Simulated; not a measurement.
# CH₉AlNPSi: single points with varied inputs, part 2 of 2

Gaussian basis; the settings change from run to run.

## Step 7: PBE/aug-pcseg-2

Options: unrestricted orbitals.

Contents of in.yaml:

```yaml
crystal:
  periodic: [false, false, false]
  atoms:
    - {symbol: C, position_ang: [-2.013588, 0.163483, 1.225394]}
    - {symbol: Si, position_ang: [-1.035376, 1.348184, 0.173556]}
    - {symbol: N, position_ang: [0.484577, 0.667776, -0.312869]}
    - {symbol: P, position_ang: [0.579580, -0.775840, -1.223876]}
    - {symbol: Al, position_ang: [2.544046, -1.843550, -0.612614]}
    - {symbol: H, position_ang: [-2.977871, 0.600020, 1.498974]}
    - {symbol: H, position_ang: [-1.472858, -0.084583, 2.141448]}
    - {symbol: H, position_ang: [-2.206351, -0.762820, 0.678577]}
    - {symbol: H, position_ang: [-0.688751, 2.584396, 0.928433]}
    - {symbol: H, position_ang: [-1.858006, 1.728742, -1.010042]}
    - {symbol: H, position_ang: [1.319770, 1.206108, -0.149904]}
    - {symbol: H, position_ang: [0.994731, -0.356635, -2.523620]}
    - {symbol: H, position_ang: [3.222492, -1.522632, 0.787214]}
    - {symbol: H, position_ang: [3.094804, -2.981850, -1.571771]}
basis:
  gaussian: {orbitals: aug-pcseg-2}
magnetization: {spin_polarized: true, initial_magnetization: 0}
hamiltonian: {xc: {name: PBE}}
```

Launch:

```bash
> dft run in.yaml --threads 4 --pin off --events-out ev --progress --plain --max-ram 10444MiB
```

Log:

```text
Functional definition: PBE
  name "PBE"
  cite "Perdew, Burke & Ernzerhof, Phys. Rev. Lett. 77, 3865 (1996) doi:10.1103/PhysRevLett.77.3865"
  parent pbe
  parameter kappa = 0.804
  parameter beta = 0.06672455060314922
  exchange = pbe_x(kappa = kappa, mu = beta*pi^2/3)
  correlation = pbe_c(beta = beta)
1908 factors; their error is unknown
mean field evaluation 1: about -26405.4064 eV, gradient 6.6e1 eV
mean field evaluation 2: about -26311.2381 eV, gradient 1.2e2 eV
mean field evaluation 4: about -26423.6632 eV, gradient 1.2e1 eV
mean field evaluation 8: about -26424.3580 eV, gradient 1.7e-1 eV
mean field evaluation 16: about -26424.3043 eV, gradient 3.8e-3 eV
mean field -26424.30428333 eV, -971.0752713757 hartree, gradient 1.5e-5 eV, S^2 0.000000; 0 other end points of the search recorded, 0 dependent functions left out
reference -26424.30437796 eV, -971.0752748531 hartree; 32, 32 occupied and 417, 417 virtual orbitals, 1908 factors
Total energy: -26424.30437796 eV, -971.0752748531 hartree
```

Wall time 15 s (4 threads of Arm Neoverse V1, shared host); peak memory 1.2 GiB.

⟨S²⟩ 0.000.

## Step 8: LC-wPBE/cc-pVTZ

Set apart from the defaults: relativity set to scalar, the search for lower states set to full.

in.yaml: that of step 7 with these lines changed.

```diff
@@ -18,4 +18,5 @@
 basis:
-  gaussian: {orbitals: aug-pcseg-2}
-magnetization: {spin_polarized: true, initial_magnetization: 0}
-hamiltonian: {xc: {name: PBE}}
+  gaussian: {orbitals: cc-pVTZ}
+hamiltonian: {xc: {name: LC-wPBE}, pseudopotentials: {relativity: scalar}}
+scf: {lower_state_search: full}
+output: {forces: true}
```

Same command.

Log (excerpt; [...] marks lines left out):

```text
Functional definition: LC-wPBE
  name "LC-wPBE"
  cite "Vydrov & Scuseria, J. Chem. Phys. 125, 234109 (2006) doi:10.1063/1.2409292"
  cite "Heyd & Scuseria, J. Chem. Phys. 120, 7274 (2004) doi:10.1063/1.1668634"
  cite "Ernzerhof & Perdew, J. Chem. Phys. 109, 3313 (1998) doi:10.1063/1.476928"
  cite "Perdew, Burke & Ernzerhof, Phys. Rev. Lett. 77, 3865 (1996) doi:10.1103/PhysRevLett.77.3865"
  parent pbe
[...]
1692 factors; their error is unknown
569 factors; integrals over basis functions are off by at most 3.7e-5 eV
[...]
mean field -26476.83516945 eV, -973.0057458340 hartree, gradient 7.8e-5 eV, S^2 0.000000; 0 other end points of the search recorded, 0 dependent functions left out
[...]
reference -26476.83516946 eV, -973.0057458344 hartree; 32, 32 occupied and 256, 256 virtual orbitals, 1692 factors
Total energy: -26476.83516946 eV, -973.0057458344 hartree
Relativity: scalar
[...]
Atom 4 at     2.544046    -1.843550    -0.612614 Å, force    -0.080404    -0.008618     0.022344 eV/Å
Atom 5 at    -2.977871     0.600020     1.498974 Å, force     0.085155    -0.039234    -0.020114 eV/Å
Atom 6 at    -1.472858    -0.084583     2.141448 Å, force    -0.048238     0.023278    -0.077446 eV/Å
Atom 7 at    -2.206351    -0.762820     0.678577 Å, force     0.019720     0.083021     0.044873 eV/Å
Atom 8 at    -0.688751     2.584396     0.928433 Å, force    -0.025084    -0.035823    -0.024407 eV/Å
Atom 9 at    -1.858006     1.728742    -1.010042 Å, force     0.026397    -0.003245     0.037190 eV/Å
Atom 10 at     1.319770     1.206108    -0.149904 Å, force    -0.084732    -0.053756    -0.028404 eV/Å
Atom 11 at     0.994731    -0.356635    -2.523620 Å, force    -0.036446    -0.014255     0.130765 eV/Å
Atom 12 at     3.222492    -1.522632     0.787214 Å, force    -0.015368    -0.003881    -0.078409 eV/Å
Atom 13 at     3.094804    -2.981850    -1.571771 Å, force    -0.013145     0.066734     0.038098 eV/Å
Dipole moment:     0.201415     0.083930     0.090721 e Å
```

Wall time 5.5 s (4 threads of Arm Neoverse V1, shared host); peak memory 0.7 GiB.

Largest force 0.238 eV/Å, dipole 1.14 D.

## Step 9: CAM-B3LYP/cc-pVTZ-DK

This run has a grid of angular degree 11, finite nuclei, D3(BJ) with three-body dispersion, relativity set to scalar.

in.yaml: that of step 8 with these lines changed.

```diff
@@ -18,5 +18,3 @@
 basis:
-  gaussian: {orbitals: cc-pVTZ}
-hamiltonian: {xc: {name: LC-wPBE}, pseudopotentials: {relativity: scalar}}
-scf: {lower_state_search: full}
-output: {forces: true}
+  gaussian: {orbitals: cc-pVTZ-DK, final_grid: {core_spheres: 5, valence_spheres: 4, degree: 11}, nuclear_model: gaussian}
+hamiltonian: {xc: {name: CAM-B3LYP}, dispersion: d3bjatm, pseudopotentials: {relativity: scalar}}
```

Same command.

Log (excerpt; [...] marks lines left out):

```text
Functional definition: CAM-B3LYP
  name "CAM-B3LYP"
  cite "Yanai, Tew & Handy, Chem. Phys. Lett. 393, 51 (2004) doi:10.1016/j.cplett.2004.06.011"
  cite "Iikura, Tsuneda, Yanai & Hirao, J. Chem. Phys. 115, 3540 (2001) doi:10.1063/1.1383587"
  cite "Becke, Phys. Rev. A 38, 3098 (1988) doi:10.1103/PhysRevA.38.3098"
  cite "Lee, Yang & Parr, Phys. Rev. B 37, 785 (1988) doi:10.1103/PhysRevB.37.785"
  cite "Vosko, Wilk & Nusair, Can. J. Phys. 58, 1200 (1980) doi:10.1139/p80-159"
[...]
  # Exact exchange under (alpha + beta erf(omega r))/r, Becke's under what is left of 1/r.
[...]
1722 factors; their error is unknown
451 factors; integrals over basis functions are off by at most 2.1e-5 eV
[...]
mean field -26490.84468320 eV, -973.5205859680 hartree, gradient 2.0e-5 eV, S^2 0.000000; 0 other end points of the search recorded, 0 dependent functions left out
reference -26490.84487975 eV, -973.5205931912 hartree; 32, 32 occupied and 256, 256 virtual orbitals, 1722 factors
Total energy: -26491.15313400 eV, -973.5319213261 hartree
Relativity: scalar
```

Run time: 3.9 s. Hardware: 4 threads of Arm Neoverse V1, shared host; peak memory 0.82 GiB.

## Step 10: rPW86-PBE/cc-pVTZ-DK

Set apart from the defaults: unrestricted orbitals, atoms shaken by 0.08 Å, finite nuclei, rVV10 dispersion.

Contents of in.yaml:

```yaml
crystal:
  periodic: [false, false, false]
  atoms:
    - {symbol: C, position_ang: [-2.070046, 0.235740, 1.134089]}
    - {symbol: Si, position_ang: [-0.938867, 1.354902, 0.317126]}
    - {symbol: N, position_ang: [0.623774, 0.648765, -0.214278]}
    - {symbol: P, position_ang: [0.549861, -0.616954, -1.246706]}
    - {symbol: Al, position_ang: [2.746378, -1.886872, -0.578593]}
    - {symbol: H, position_ang: [-2.915479, 0.666638, 1.466363]}
    - {symbol: H, position_ang: [-1.556640, -0.125030, 2.151689]}
    - {symbol: H, position_ang: [-2.234781, -0.854734, 0.699274]}
    - {symbol: H, position_ang: [-0.606957, 2.522948, 0.947377]}
    - {symbol: H, position_ang: [-1.817357, 1.750464, -0.987296]}
    - {symbol: H, position_ang: [1.435574, 1.182355, -0.145385]}
    - {symbol: H, position_ang: [0.985492, -0.297810, -2.543816]}
    - {symbol: H, position_ang: [3.133502, -1.574066, 0.786367]}
    - {symbol: H, position_ang: [3.127575, -2.947324, -1.629914]}
basis:
  gaussian: {orbitals: cc-pVTZ-DK, nuclear_model: gaussian}
magnetization: {spin_polarized: true, initial_magnetization: 0}
hamiltonian: {xc: {name: rPW86-PBE}, dispersion: rvv10}
```

Launched as before.

Log (excerpt; [...] marks lines left out):

```text
Functional definition: rPW86-PBE+rVV10
  name "rPW86-PBE+rVV10"
  cite "Murray, Lee & Langreth, J. Chem. Theory Comput. 5, 2754 (2009) doi:10.1021/ct900365q"
  cite "Perdew, Burke & Ernzerhof, Phys. Rev. Lett. 77, 3865 (1996) doi:10.1103/PhysRevLett.77.3865"
  cite "Vydrov & Van Voorhis, J. Chem. Phys. 133, 244103 (2010) doi:10.1063/1.3521275"
  cite "Sabatini, Gorni & de Gironcoli, Phys. Rev. B 87, 041108(R) (2013) doi:10.1103/PhysRevB.87.041108"
  parent "pbe"
[...]
1692 factors; their error is unknown
[...]
mean field -26514.36359194 eV, -974.3848899225 hartree, gradient 2.1e-5 eV, S^2 0.000000; 0 other end points of the search recorded, 0 dependent functions left out
reference -26514.36374747 eV, -974.3848956383 hartree; 32, 32 occupied and 256, 256 virtual orbitals, 1692 factors
Total energy: -26514.36374747 eV, -974.3848956383 hartree
Relativity: scalar
```

Run time: 17 s. Hardware: 4 threads of Arm Neoverse V1, shared host; peak memory 0.71 GiB.

⟨S²⟩ 0.000.

## Step 11: All runs side by side

```tsv
level	charge	multiplicity	geometry	functions	energy (eV)	time
CCSD(T)/cc-pVDZ	0	3	relaxed	127	-26387.830	2.3 min
wB97X/cc-pVTZ	0	1	relaxed	288	-26438.565	11 s
SPW92/6-31G*	0	1	relaxed, point charge	105	-26317.139	0.95 s
BLYP/aug-pcseg-2	1	2	relaxed	449	-26430.543	68 s
HF/def2-TZVP	0	1	shaken	227	-26374.082	3.2 s
PBE/aug-pcseg-2	0	1	relaxed	449	-26424.304	15 s
LC-wPBE/cc-pVTZ	0	1	relaxed	288	-26476.835	5.5 s
CAM-B3LYP/cc-pVTZ-DK	0	1	relaxed	288	-26491.153	3.9 s
rPW86-PBE/cc-pVTZ-DK	0	1	shaken	288	-26514.364	17 s
```

## Step 12: Results

This closing draws on all 2 parts.

| quantity | value |
| --- | --- |
| runs | 9 |
| quickest | SPW92/6-31G*, 0.95 s |
| slowest | CCSD(T)/cc-pVDZ, 2.3 min |
| spread of total energies, same state and geometry | 66.8 eV |

What this shows: CCSD(T)/cc-pVDZ took 147 times as long as SPW92/6-31G*. The jobs differ in tasks and options as well as level. The totals spread over 67 eV; they can't be compared across methods or bases. Some of these runs are scalar-relativistic and others not, which shifts the totals of all-electron atoms past neon by eV; core potentials, where a basis has them, take the core out of the total altogether. At the PBE0-D4/def2-TZVP geometry and in the same state, runs without warnings or point charges leave forces up to 0.24 eV/Å (LC-wPBE/cc-pVTZ), against 4.0 eV/Å where the atoms were moved.
